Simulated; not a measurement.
**Sb: stress in a strained cell**

Aim: deform Sb (equal xy, yz and zx engineering shear strains of +1 %) and compute stress, forces and field gradients with LAPW, PAW and all-electron datasets made for the crystal.

Program: an electronic-structure code. Level of theory: DFT PBEsol, scalar-relativistic. These are calculated values, not measurements.

### Step 1. Starting point

It takes space group Fm-3m (No. 225, cubic). Conventional cell: a = 4.610 Å, b = 4.610 Å, c = 4.610 Å, α = 90.00°, β = 90.00°, γ = 90.00°. Sb (site symmetry m-3m) has 12 Sb at 3.26 Å as nearest neighbours.

Coordinates:

```cif
data_structure
_symmetry_space_group_name_H-M 'Fm-3m'
_symmetry_Int_Tables_number 225
_cell_length_a 4.6100
_cell_length_b 4.6100
_cell_length_c 4.6100
_cell_angle_alpha 90.000
_cell_angle_beta 90.000
_cell_angle_gamma 90.000
_cell_volume 97.97
loop_
_atom_site_label
_atom_site_type_symbol
_atom_site_symmetry_multiplicity
_atom_site_Wyckoff_symbol
_atom_site_fract_x
_atom_site_fract_y
_atom_site_fract_z
_atom_site_occupancy
Sb1 Sb 4 a 0.00000 0.00000 0.00000 1
```

The file gives the conventional cell by its symmetry; the runs use the cell typed in the input.

### Step 2. After the deformation

Space group Fm-3m before, R-3m after.

### Step 3. Full-potential LAPW

input.yaml

```yaml
crystal:
  lattice:
    - [0.02305, 2.316525, 2.316525]
    - [2.316525, 0.02305, 2.316525]
    - [2.316525, 2.316525, 0.02305]
  atoms:
    - { symbol: Sb, position: [0.0, 0.0, 0.0] }
kpoints:
  mp_grid: { grid: [14, 14, 14] }
  band_path:
    path:
      - [0.0, 0.0, 0.0]
      - [0.5, 0.5, 0.5]
      - [0.247543133, 0.5, 0.752456867]
      - [-0.247543133, 0.247543133, 0.5]
      - [0.0, 0.0, 0.5]
      - [0.0, 0.0, 0.0]
      - [-0.3737715665, 0.0, 0.3737715665]
      - [0.0, 0.3737715665, 0.6262284335]
      - [0.0, 0.5, 0.5]
    npoints: 5
scf:
  occupations: { method: fermi_dirac, width: 0.03 }
hamiltonian:
  xc: pbesol
  pseudopotentials: { kind: all_electron, lapw: { basis_error: 0.00025 } }
output:
  forces: true
  stress: true
  eigenvalues: true
```

The run is started by

```bash
dft run input.yaml --threads 1 --pin off --max-ram 3072MiB --backend cpu --events-out ev --progress --plain --runs-dir out
```

Output, shortened:

```text
LAPW: plane waves up to 7.277 Å⁻¹, error target 2.5e-4 eV per atom; small_component_spin mean_spin; Sb in spheres of 1.622 Å, 23 of its electrons in bands, Dirac shells []
[...]
Pseudopotentials: kind: all_electron
Pseudopotential: Sb, LAPW, valence charge 23, Koelling and Harmon's equation, gaussian nucleus
Functional definition: PBEsol
[...]
Crystal: 1 atoms, lattice volume = 24.491 Å³
Basis set: ecut = 201.75795553865686 eV, 169 PW (Γ), exchange–correlation at level 2
Bands: 16, of which v1, the nominal top of the filled ones, is band 12 counted from 1 (11 counted from 0)
Symmetry: 12 space group operations
Space group: R-3m (ITA 166), of the structure as read, at distance tolerance 2.9e-5 Å
k-points: 288 of 2744
[...]
SCF iter   1: F=—  HF=-176291.526066 eV  |F-HF|=—  |Δ(HF+E_count)|=         —  Δρ=4.67e-3  dr2=3.13e-3  ethr=1.34e-5  ⟨swp⟩=4.1  Hψ=33959  notcnv=0
[...]
SCF iter   5: F=-176291.515182 eV  HF=-176291.515182 eV  |F-HF|=1.59e-8  |Δ(HF+E_count)|=   1.62e-6  Δρ=9.81e-6  dr2=2.28e-8  ethr=3.31e-8  ⟨swp⟩=2.0  Hψ=12836  notcnv=0
[...]
NSCF: frozen V_eff on 41 k-points
SCF converged after 5 iterations
Free energy (F): -176291.515182 eV
[...]
E sigma→0 (E₀):  -176291.514100 eV
Entropy (-TS):   -0.002163 eV (-2.163 meV/atom)
Fermi energy:    16.406920 eV
[...]
--- Forces (eV/Å), atoms counted from 1 ---
  atom   1  Sb    -0.00000000     0.00000000     0.00000000
[...]
--- Stress (GPa, compression-positive) ---
        5.146242       0.425479       0.425479
        0.425479       5.146242       0.425479
        0.425479       0.425479       5.146242
  P = ⅓ Tr σ = 5.1462 GPa (51.462 kbar)
--- Band table (eV; the first three rows and the last of 288) ---
  k-point 0: bands = ["-127.9258", "-80.9545", "-80.9545", "-80.9494", "-12.9179", "-12.9177", "-12.9177", "-12.8616", "-12.8616", "2.6480", "22.1576", "22.5094", "22.5094", "26.5278", "27.0276", "27.4548"]
[...]
```

Run time: 12 s. Hardware: 1 thread of Intel Xeon 6975P-C (Granite Rapids), shared host; peak memory 0.48 GiB.

In short: pressure 5.15 GPa; no gap.

### Step 4. Frozen-core PAW

input.yaml

```yaml
crystal:
  lattice:
    - [0.02305, 2.316525, 2.316525]
    - [2.316525, 0.02305, 2.316525]
    - [2.316525, 2.316525, 0.02305]
  atoms:
    - { symbol: Sb, position: [0.0, 0.0, 0.0] }
kpoints:
  mp_grid: { grid: [14, 14, 14] }
scf:
  occupations: { method: fermi_dirac, width: 0.03 }
hamiltonian:
  xc: pbesol
  pseudopotentials: { kind: paw }
output:
  forces: true
  stress: true
  eigenvalues: true
  efg: { contact_densities: true }
  write_density: true
  write_potential: true
  elf: true
  volumetric_format: npy
```

The run is started by

```bash
dft run input.yaml --threads 1 --pin off --max-ram 3072MiB --backend cpu --events-out ev --progress --plain --runs-dir out
```

Output, shortened:

```text
Sb: output.efg is read without spin–orbit coupling, which moves field gradients at and beside such atoms by some per cent and up to a factor of two; PAW files take it under magnetization.noncollinear and magnetization.spin_orbit
[...]
Pseudopotentials: kind: paw
Pseudopotential: Sb, paw, valence charge 15, recommended cutoff 420 eV (normal)
[... 1 set-up line as earlier in the session ...]
[...]
Crystal: 1 atoms, lattice volume = 24.491 Å³
Basis set: ecut = 420 eV, 495 PW (Γ), exchange–correlation on 48×48×48 points (8 copies of the dense FFT grid, shifted against one another)
Bands: 12, of which v1, the nominal top of the filled ones, is band 8 counted from 1 (7 counted from 0)
[... 2 set-up lines as earlier in the session ...]
k-points: 288 of 2744
[...]
SCF converged after 6 iterations
Free energy (F): -6407.787754 eV
[...]
E sigma→0 (E₀):  -6407.786672 eV
Entropy (-TS):   -0.002164 eV (-2.164 meV/atom)
Fermi energy:    13.156461 eV
[...]
--- Forces (eV/Å), atoms counted from 1 ---
  atom   1  Sb     0.00000000     0.00000000     0.00000000
[...]
--- Stress (GPa, compression-positive) ---
        5.131463       0.427604       0.427604
        0.427604       5.131463       0.427604
        0.427604       0.427604       5.131463
  P = ⅓ Tr σ = 5.1315 GPa (51.315 kbar)
--- PAW observables at the nuclei: V_zz in 10²¹ V/m², potentials from the cell's mean, atoms counted from 1 ---
  atom   1  Sb V_zz =    -1.780729   η = 0.0000   by run symmetry: allowed
            electrostatic potential = -8413.375446 V   contact ρ = 1348218.353017 e/Å³
--- Band table (eV; the first three rows and the last of 288) ---
  k-point 0: bands = ["-16.1664", "-16.1664", "-16.1661", "-16.1101", "-16.1101", "-0.6045", "18.9097", "19.2615", "19.2615", "23.2827", "23.7615", "24.1875"]
[...]
```

Run time: 4.1 s. Hardware: 1 thread of Intel Xeon 6975P-C (Granite Rapids), shared host; peak memory 0.48 GiB.

In short: pressure 5.13 GPa; no gap; Vzz Sb -1.78 (η = 0.00) (10²¹ V/m²).

The fields are shown in the conventional cell of this run's space group, carried over from its grid by interpolation.

Density in a lattice plane of the grid's cell (edges 3.24 and 8.06 Å, at 0.000 of the third edge), which holds Sb.

Ten even steps from '0' (0.07 e/Å³) to '9' (23.06 e/Å³):
```
3200000002
0000000000
0000000000
0000000000
0000000000
0000000000
0000000000
0000000000
0000000000
0000000000
0000000000
0000000000
0000000000
0000000000
0000000000
0000000000
0000000000
0000000000
3200000002
9510000015
```
Columns run along the first of these edges and rows up along the second, over one cell in 10 and 20 even steps from the bottom left corner. Atoms in the plane (fractional): Sb at (0.00, 0.00).

ELF in the same plane.

Values, 12 rows by 6 columns:
```
0.21 0.34 0.41 0.25 0.41 0.34
0.42 0.37 0.27 0.25 0.27 0.37
0.19 0.29 0.42 0.41 0.42 0.29
0.23 0.38 0.39 0.37 0.39 0.38
0.17 0.28 0.42 0.41 0.42 0.28
0.09 0.15 0.27 0.33 0.27 0.15
0.17 0.28 0.42 0.41 0.42 0.28
0.23 0.38 0.39 0.37 0.39 0.38
0.19 0.29 0.42 0.41 0.42 0.29
0.42 0.37 0.27 0.25 0.27 0.37
0.21 0.34 0.41 0.25 0.41 0.34
0.00 0.11 0.39 0.34 0.39 0.11
```
Columns run along the first of these edges and rows up along the second, over one cell in 6 and 12 even steps from the bottom left corner. Atoms in the plane (fractional): Sb at (0.00, 0.00).

Both are smooth fields of the valence electrons: close to the nuclei they are not physical.

### Step 5. All-electron PAW on datasets made for the crystal

Changes to input.yaml since step 4:

```diff
@@ -13,3 +13,3 @@
   xc: pbesol
-  pseudopotentials: { kind: paw }
+  pseudopotentials: { kind: all_electron, datasets: crystal }
 output:
@@ -19,5 +19 @@
   efg: { contact_densities: true }
-  write_density: true
-  write_potential: true
-  elf: true
-  volumetric_format: npy
```

The run is started by

```bash
dft run input.yaml --threads 1 --pin off --max-ram 3072MiB --backend cpu --events-out ev --progress --plain --runs-dir out
```

Output, shortened:

```text
[...]
Sb: output.efg is read without spin–orbit coupling, which moves field gradients at and beside such atoms by some per cent and up to a factor of two; PAW files take it under magnetization.noncollinear and magnetization.spin_orbit
[...]
[... 1 set-up line as earlier in the session ...]
Pseudopotential: Sb, paw, valence charge 15, recommended cutoff 180 eV (normal), Koelling and Harmon's equation, gaussian nucleus
[... 1 set-up line as earlier in the session ...]
[...]
Crystal: 1 atoms, lattice volume = 24.491 Å³
Basis set: ecut = 180 eV, 137 PW (Γ), exchange–correlation on 30×30×30 points (8 copies of the dense FFT grid, shifted against one another)
Bands: 7, of which v1, the nominal top of the filled ones, is band 3 counted from 1 (2 counted from 0)
[... 2 set-up lines as earlier in the session ...]
k-points: 288 of 2744
[...]
Fermi energy:    16.406941 eV
[...]
  The terms above E_closure are by the made datasets' own strengths, without shells solved beside the bands.
--- Forces (eV/Å), atoms counted from 1 ---
  atom   1  Sb     0.00000000    -0.00000000     0.00000000
[...]
--- Stress (GPa, compression-positive) ---
        5.148008       0.425511       0.425511
        0.425511       5.148008       0.425511
        0.425511       0.425511       5.148008
  P = ⅓ Tr σ = 5.1480 GPa (51.480 kbar)
  It holds what live shells' own plane waves past their cutoff add
--- PAW observables at the nuclei: V_zz in 10²¹ V/m², potentials from the cell's mean, atoms counted from 1 ---
  atom   1  Sb V_zz =    -1.776741   η = 0.0000   by run symmetry: allowed
            electrostatic potential = -8411.400045 V   contact ρ = 1348089.917885 e/Å³
--- Band table (eV; the first three rows and the last of 288) ---
  k-point 0: bands = ["2.6480", "22.1576", "22.5095", "22.5095", "26.5277"]
[...]
```

Run time: 4.5 s. Hardware: 1 thread of Intel Xeon 6975P-C (Granite Rapids), shared host; peak memory 0.44 GiB.

Result: pressure 5.15 GPa; no gap; Vzz Sb -1.78 (η = 0.00) (10²¹ V/m²).

### Step 6. Side by side

Stress (GPa, compression positive):

```tsv
method	xx	yy	zz	yz	xz	xy
LAPW	5.15	5.15	5.15	0.43	0.43	0.43
PAW	5.13	5.13	5.13	0.43	0.43	0.43
crystal datasets	5.15	5.15	5.15	0.43	0.43	0.43
```

| method | pressure (GPa) | Vzz Sb (10²¹ V/m²) | SCF cycles, all passes |
| --- | --- | --- | --- |
| LAPW | 5.15 | – | 5 |
| PAW | 5.13 | -1.78 | 6 |
| crystal datasets | 5.15 | -1.78 | 6 |

### Step 7. Outcome

| quantity | value |
| --- | --- |
| pressure | LAPW 5.15, PAW 5.13, crystal datasets 5.15 GPa |
| largest shear or deviatoric stress (LAPW) | 0.43 GPa |

The largest part of the stress beyond the pressure is 0.43 GPa in size. No run of the undeformed cell stands beside it, so the pressure holds what the given cell had before the change. Crystal datasets: stress within 0.01 GPa of LAPW. Spin-orbit coupling is left out, though the cell holds Sb; in elements this heavy it can shift bands and gaps by tenths of an eV.
